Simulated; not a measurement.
# TiO2: stress in a strained cell, part 2 of 2

TiO2 is deformed so: equal xy, yz and zx engineering shear strains of +2 %. What stress and forces result, by LAPW, PAW and all-electron datasets made for the crystal?

DFT LDA; a database cell (COD). «Crystal datasets» are all-electron PAW datasets made for this crystal. The steps go on from the part before.

**5. All-electron PAW on datasets made for the crystal**

Contents of input.yaml:

```yaml
crystal:
  lattice:
    - [4.594, 0.04594, 0.04594]
    - [0.04594, 4.594, 0.04594]
    - [0.02959, 0.02959, 2.959]
  atoms:
    - { symbol: Ti, position: [0.0, 0.0, 0.0] }
    - { symbol: Ti, position: [0.5, 0.5, 0.5] }
    - { symbol: O, position: [0.306, 0.306, 0.0] }
    - { symbol: O, position: [0.194, 0.806, 0.5] }
    - { symbol: O, position: [0.694, 0.694, 0.0] }
    - { symbol: O, position: [0.806, 0.194, 0.5] }
kpoints:
  mp_grid: { grid: [7, 7, 10] }
scf:
  occupations: { method: fermi_dirac, width: 0.05 }
hamiltonian:
  xc: lda
  pseudopotentials: { kind: all_electron, datasets: crystal }
output:
  forces: true
  stress: true
  eigenvalues: true
  efg: { contact_densities: true }
```

Command:

```sh
$ dft run input.yaml --threads 2 --pin off --max-ram 8192MiB --backend cpu --events-out ev --progress --plain --runs-dir out
```

The log of the run:

```text
hamiltonian.pseudopotentials.datasets: crystal makes datasets for this crystal and solves the spheres of its atoms anew in each pass: cutoff 480.0 eV, the density's 1920.0 eV; for an error of 0.50 meV an atom under PBE, 3.0 meV for the cell; an energy difference from a run of another recipe may be off by several times the error for the cell, under r2SCAN by more, where some 0.1 meV an atom stays at smaller errors; O in spheres of 0.894 Å, 6 of its electrons in bands; Ti in spheres of 1.021 Å, 12 of its electrons in bands
Engine: dft
Pseudopotentials: kind: all_electron
Pseudopotential: Ti, paw, valence charge 12, recommended cutoff 480 eV (normal), Koelling and Harmon's equation, gaussian nucleus
Pseudopotential: O, paw, valence charge 6, recommended cutoff 480 eV (normal), Koelling and Harmon's equation, gaussian nucleus
Functional definition: SPW92
  exchange = slater_x
  correlation = pw_c
Crystal: 6 atoms, lattice volume = 62.431 Å³
Basis set: ecut = 480 eV, 1493 PW (Γ)
Bands: 30, of which v1, the nominal top of the filled ones, is band 24 counted from 1 (23 counted from 0)
Symmetry: 4 space group operations
Space group: C2/m (ITA 12), of the structure as read, at distance tolerance 4.0e-5 Å
k-points: 144 of 490
Non-local potential: Ti, projectors of the file, l = 0: 2, l = 1: 3, l = 2: 2
Non-local potential: O, projectors of the file, l = 0: 1, l = 1: 2
PAW form: soft (Blöchl's): semilocal exchange-correlation on the pseudo side does not see the compensation charge
PAW one-centre angular grid: Ti, 590 points (default); XC on its mesh's 1853 points in the sphere
PAW one-centre angular grid: O, 110 points (default); XC on its mesh's 1907 points in the sphere
Initial density: superposition of atomic densities (neutral atoms: chi_scale 0, normalization atom)
Initial wavefunctions: pseudopotential atomic-orbital guess
Functional: x = slater, c = lda
iter 1 solved again at ethr=7.76e-2 eV; its pass at ethr=1.00e-1 eV (dr2=3.72e1 eV) is discarded
SCF iter   1: F=—  HF=-54530.681984 eV  |F-HF|=—  |Δ(HF+E_count)|=         —  Δρ=2.46e-1  dr2=3.70e1  ethr=7.76e-2  ⟨swp⟩=2.0  Hψ=20427  notcnv=0
preconditioner: auto → Resta (q_TF=auto, 2.611 Å⁻¹)  ε∞=3.7  [insulator: Δε(μ)=5.883 eV  Ē_g=18.863 eV  σ=0.050 eV  W_gap=1.00  n_scr=18 (ndim 8)  ℏωp=31.2 eV  f_vac=0.000  D(μ)=0.00/eV (n_scr^D=0)  ε∞_Penn≈3.7]
SCF iter   2: F=—  HF=-54522.772723 eV  |F-HF|=—  |Δ(HF+E_count)|=    7.91e0  Δρ=1.24e-1  dr2=5.72e0  ethr=7.71e-2  ⟨swp⟩=4.0  Hψ=12097  notcnv=0
SCF iter   3: F=—  HF=-54521.969179 eV  |F-HF|=—  |Δ(HF+E_count)|=   8.04e-1  Δρ=3.66e-2  dr2=7.27e-1  ethr=1.19e-2  ⟨swp⟩=3.4  Hψ=10380  notcnv=0
SCF iter   4: F=—  HF=-54522.017567 eV  |F-HF|=—  |Δ(HF+E_count)|=   4.84e-2  Δρ=4.72e-2  dr2=1.40e0  ethr=1.51e-3  ⟨swp⟩=4.0  Hψ=12851  notcnv=0  defer=1
SCF iter   5: F=—  HF=-54521.870075 eV  |F-HF|=—  |Δ(HF+E_count)|=   1.47e-1  Δρ=2.77e-2  dr2=5.09e-1  ethr=1.51e-3  ⟨swp⟩=2.1  Hψ=8654  notcnv=0
iter 6 solved again at ethr=5.74e-5 eV; its pass at ethr=1.06e-3 eV (dr2=2.75e-2 eV) is discarded
SCF iter   6: F=—  HF=-54521.806967 eV  |F-HF|=—  |Δ(HF+E_count)|=   6.31e-2  Δρ=6.88e-3  dr2=2.67e-2  ethr=5.74e-5  ⟨swp⟩=2.2  Hψ=19365  notcnv=0
SCF iter   7: F=—  HF=-54521.802355 eV  |F-HF|=—  |Δ(HF+E_count)|=   4.61e-3  Δρ=1.51e-3  dr2=9.27e-4  ethr=5.57e-5  ⟨swp⟩=3.5  Hψ=9357  notcnv=0
SCF iter   8: F=—  HF=-54521.804469 eV  |F-HF|=—  |Δ(HF+E_count)|=   2.11e-3  Δρ=1.24e-3  dr2=1.00e-3  ethr=1.93e-6  ⟨swp⟩=4.0  Hψ=11992  notcnv=0
SCF iter   9: F=—  HF=-54521.804337 eV  |F-HF|=—  |Δ(HF+E_count)|=   1.31e-4  Δρ=5.71e-4  dr2=2.08e-4  ethr=1.93e-6  ⟨swp⟩=2.7  Hψ=7895  notcnv=0
SCF iter  10: F=—  HF=-54521.804314 eV  |F-HF|=—  |Δ(HF+E_count)|=   2.35e-5  Δρ=1.37e-4  dr2=6.45e-6  ethr=4.32e-7  ⟨swp⟩=3.5  Hψ=8928  notcnv=0
SCF iter  11: F=—  HF=-54521.804313 eV  |F-HF|=—  |Δ(HF+E_count)|=   4.63e-7  Δρ=4.48e-5  dr2=1.20e-6  ethr=1.34e-8  ⟨swp⟩=3.3  Hψ=9282  notcnv=0
SCF iter  12: F=-54521.804313 eV  HF=-54521.804313 eV  |F-HF|=2.36e-9  |Δ(HF+E_count)|=   1.71e-7  Δρ=5.21e-6  dr2=1.48e-8  ethr=2.49e-9  ⟨swp⟩=3.2  Hψ=8301  notcnv=0
SCF 1 converged in 12 iterations: F = -54521.804322 eV  dr2 = 1.48e-8
  Residual-converged pass: ⟨swp⟩=4.9  Hψ=13978  notcnv=0  max |occ|·‖R‖ = 6.6e-6 eV (tolerance 6.7e-6 eV)  dr2=1.82e-8  dr2_onsite=8.77e-9  max |Δocc| = 3.0e-13
SCF converged after 12 iterations
Free energy (F): -54521.804322 eV
Harris-Foulkes:  -54521.804322 eV  (|F-HF|=2.36e-9)
Internal energy: -54521.804322 eV  (E = F + TS)
E sigma→0 (E₀):  -54521.804322 eV
Past the cutoff: the bands carry plane waves up to 1.75 times it, of which those up to 1.5 times it add -0.000175 eV an atom, each by itself; the spheres take 0.000145 eV an atom off the energy for waves past 1.75 times it
By the cutoff:   a pressure is off by up to 0.007 GPa (1.2 times the spheres' own share and the shells' term, over an atom's volume, and 0.004 GPa: a bound that held against runs at twice the plane waves)
Past the cutoffs: a stress includes 0.0020 GPa for waves and charges beyond them, in addition to the slope of what the spheres take
In the spheres:  the bands' charges fall short by 6.3e-7 e at most (sound up to 1e-3)
Fermi energy:    9.910277 eV
--- Per-component energies (eV) ---
  The terms above E_closure are by the made datasets' own strengths, without shells solved beside the bands.
--- Forces (eV/Å), atoms counted from 1 ---
  atom   1  Ti     0.00000000    -0.00000000     0.00000000
  atom   2  Ti     0.00000000     0.00000000    -0.00000000
  atom   3  O     -0.09553746    -0.09553746     0.17686383
  atom   4  O      0.05220438    -0.05220438     0.00000000
  atom   5  O      0.09553746     0.09553746    -0.17686383
  atom   6  O     -0.05220438     0.05220438    -0.00000000
  max |Σ_I F_I| component: 2.08e-17 eV/Å
--- Stress (GPa, compression-positive) ---
       -6.351148      -4.269920      -2.781843
       -4.269920      -6.351148      -2.781843
       -2.781843      -2.781843      -9.516111
  P = ⅓ Tr σ = -7.4061 GPa (-74.061 kbar)
--- PAW observables at the nuclei: V_zz in 10²¹ V/m², potentials from the cell's mean, atoms counted from 1 ---
  atom   1  Ti V_zz =    -3.235920   η = 0.8638   by run symmetry: allowed
            electrostatic potential = -2523.615863 V   contact ρ = 56472.800039 e/Å³
  atom   2  Ti V_zz =    -3.245037   η = 0.4449   by run symmetry: allowed
            electrostatic potential = -2523.718261 V   contact ρ = 56472.926451 e/Å³
  atom   3  O  V_zz =    +2.468726   η = 0.6052   by run symmetry: allowed
            electrostatic potential = -622.231622 V   contact ρ = 2125.794808 e/Å³
  atom   4  O  V_zz =    +1.711550   η = 0.8410   by run symmetry: allowed
            electrostatic potential = -622.157715 V   contact ρ = 2125.770413 e/Å³
  atom   5  O  V_zz =    +2.468726   η = 0.6052   by run symmetry: allowed
            electrostatic potential = -622.231622 V   contact ρ = 2125.794808 e/Å³
  atom   6  O  V_zz =    +1.711550   η = 0.8410   by run symmetry: allowed
            electrostatic potential = -622.157715 V   contact ρ = 2125.770413 e/Å³
--- Band table (eV; the first three rows and the last of 144) ---
  k-point 0: bands = ["-47.2315", "-47.1425", "-23.8866", "-23.8112", "-23.6722", "-23.6643", "-23.6626", "-23.5694", "-8.9220", "-7.6843", "-6.9553", "-6.8374", "3.1501", "3.6617", "4.0120", "5.0002", "5.3075", "6.3756", "6.5271", "7.0439", "8.3176", "8.5865", "8.6303", "9.0161", "10.8649", "11.1756", "11.4131"]
  k-point 1: bands = ["-47.2272", "-47.1385", "-23.8740", "-23.8015", "-23.7195", "-23.6612", "-23.6612", "-23.6155", "-8.8112", "-7.6198", "-7.0120", "-6.8881", "3.2973", "3.7784", "4.1289", "4.9073", "5.1594", "6.6060", "6.7278", "6.7303", "7.8922", "8.3729", "8.4161", "8.9756", "11.1286", "11.2820", "11.3385"]
  k-point 2: bands = ["-47.2160", "-47.1281", "-23.8431", "-23.8400", "-23.7766", "-23.7350", "-23.6586", "-23.6504", "-8.5087", "-7.4614", "-7.1596", "-7.0196", "3.6982", "4.0890", "4.4737", "4.7994", "4.9825", "6.0286", "6.9899", "7.0128", "7.1174", "7.8628", "7.8845", "8.7724", "11.2132", "11.4701", "11.6137"]
  k-point 143: bands = ["-47.1865", "-47.1005", "-24.1547", "-24.0386", "-23.7306", "-23.7098", "-23.6719", "-23.6249", "-7.7025", "-7.4808", "-7.2578", "-7.1416", "4.0228", "4.2529", "4.4670", "4.6151", "5.4050", "5.5978", "6.3113", "6.3410", "7.5917", "7.8130", "8.2900", "8.3322", "11.4055", "11.4888", "12.1237"]
```

Run time: 27 s. Hardware: 2 threads of Intel Xeon 6975P-C (Granite Rapids), shared host; peak memory 1.4 GiB.

Read from it: pressure -7.41 GPa; gap on the k mesh 1.85 eV; largest force 0.223 eV/Å; Vzz Ti1 -3.24 (η = 0.86), Ti2 -3.25 (η = 0.44), O3 2.47 (η = 0.61), O4 1.71 (η = 0.84) (10²¹ V/m²).

**6. Side by side**

Stress (GPa, compression positive):

| method | xx | yy | zz | yz | xz | xy |
| --- | --- | --- | --- | --- | --- | --- |
| LAPW | -6.35 | -6.35 | -9.52 | -2.78 | -2.78 | -4.27 |
| PAW | -6.54 | -6.54 | -9.80 | -2.77 | -2.77 | -4.26 |
| crystal datasets | -6.35 | -6.35 | -9.52 | -2.78 | -2.78 | -4.27 |

Forces (eV/Å):

```
atom  LAPW x  LAPW y  LAPW z   PAW x   PAW y   PAW z  crystal datasets x  crystal datasets y  crystal datasets z
 Ti1   0.000   0.000   0.000   0.000   0.000   0.000               0.000               0.000               0.000
 Ti2   0.000   0.000   0.000   0.000   0.000   0.000               0.000               0.000               0.000
  O3  -0.095  -0.095   0.177  -0.092  -0.092   0.174              -0.096              -0.096               0.177
  O4   0.052  -0.052   0.000   0.048  -0.048   0.000               0.052              -0.052               0.000
  O5   0.095   0.095  -0.177   0.092   0.092  -0.174               0.096               0.096              -0.177
  O6  -0.052   0.052   0.000  -0.048   0.048   0.000              -0.052               0.052               0.000
```

```
          method  pressure (GPa)  gap on the k mesh (eV)  largest force (eV/Å)  Vzz Ti1 (10²¹ V/m²)  Vzz Ti2 (10²¹ V/m²)  Vzz O3 (10²¹ V/m²)  SCF cycles, all passes
            LAPW           -7.41                    1.85                 0.222                    –                    –                   –                      13
             PAW           -7.63                    1.85                 0.217                -3.30                -3.27                2.55                       8
crystal datasets           -7.41                    1.85                 0.223                -3.24                -3.25                2.47                      12
```

**7. Results**

This closing draws on all 2 parts.

```
                                 quantity                                              value
                                 pressure  LAPW -7.41, PAW -7.63, crystal datasets -7.41 GPa
largest shear or deviatoric stress (LAPW)                                           4.27 GPa
```

The largest part of the stress beyond the pressure is 4.27 GPa in size, in the xy component; the atoms are carried along and not relaxed. No run of the undeformed cell stands beside it, so the pressure holds what the given cell had before the change. PAW: stress within 0.28 GPa of LAPW, forces within 4 meV/Å. Crystal datasets: stress within 0.01 GPa of LAPW, forces within 1 meV/Å.
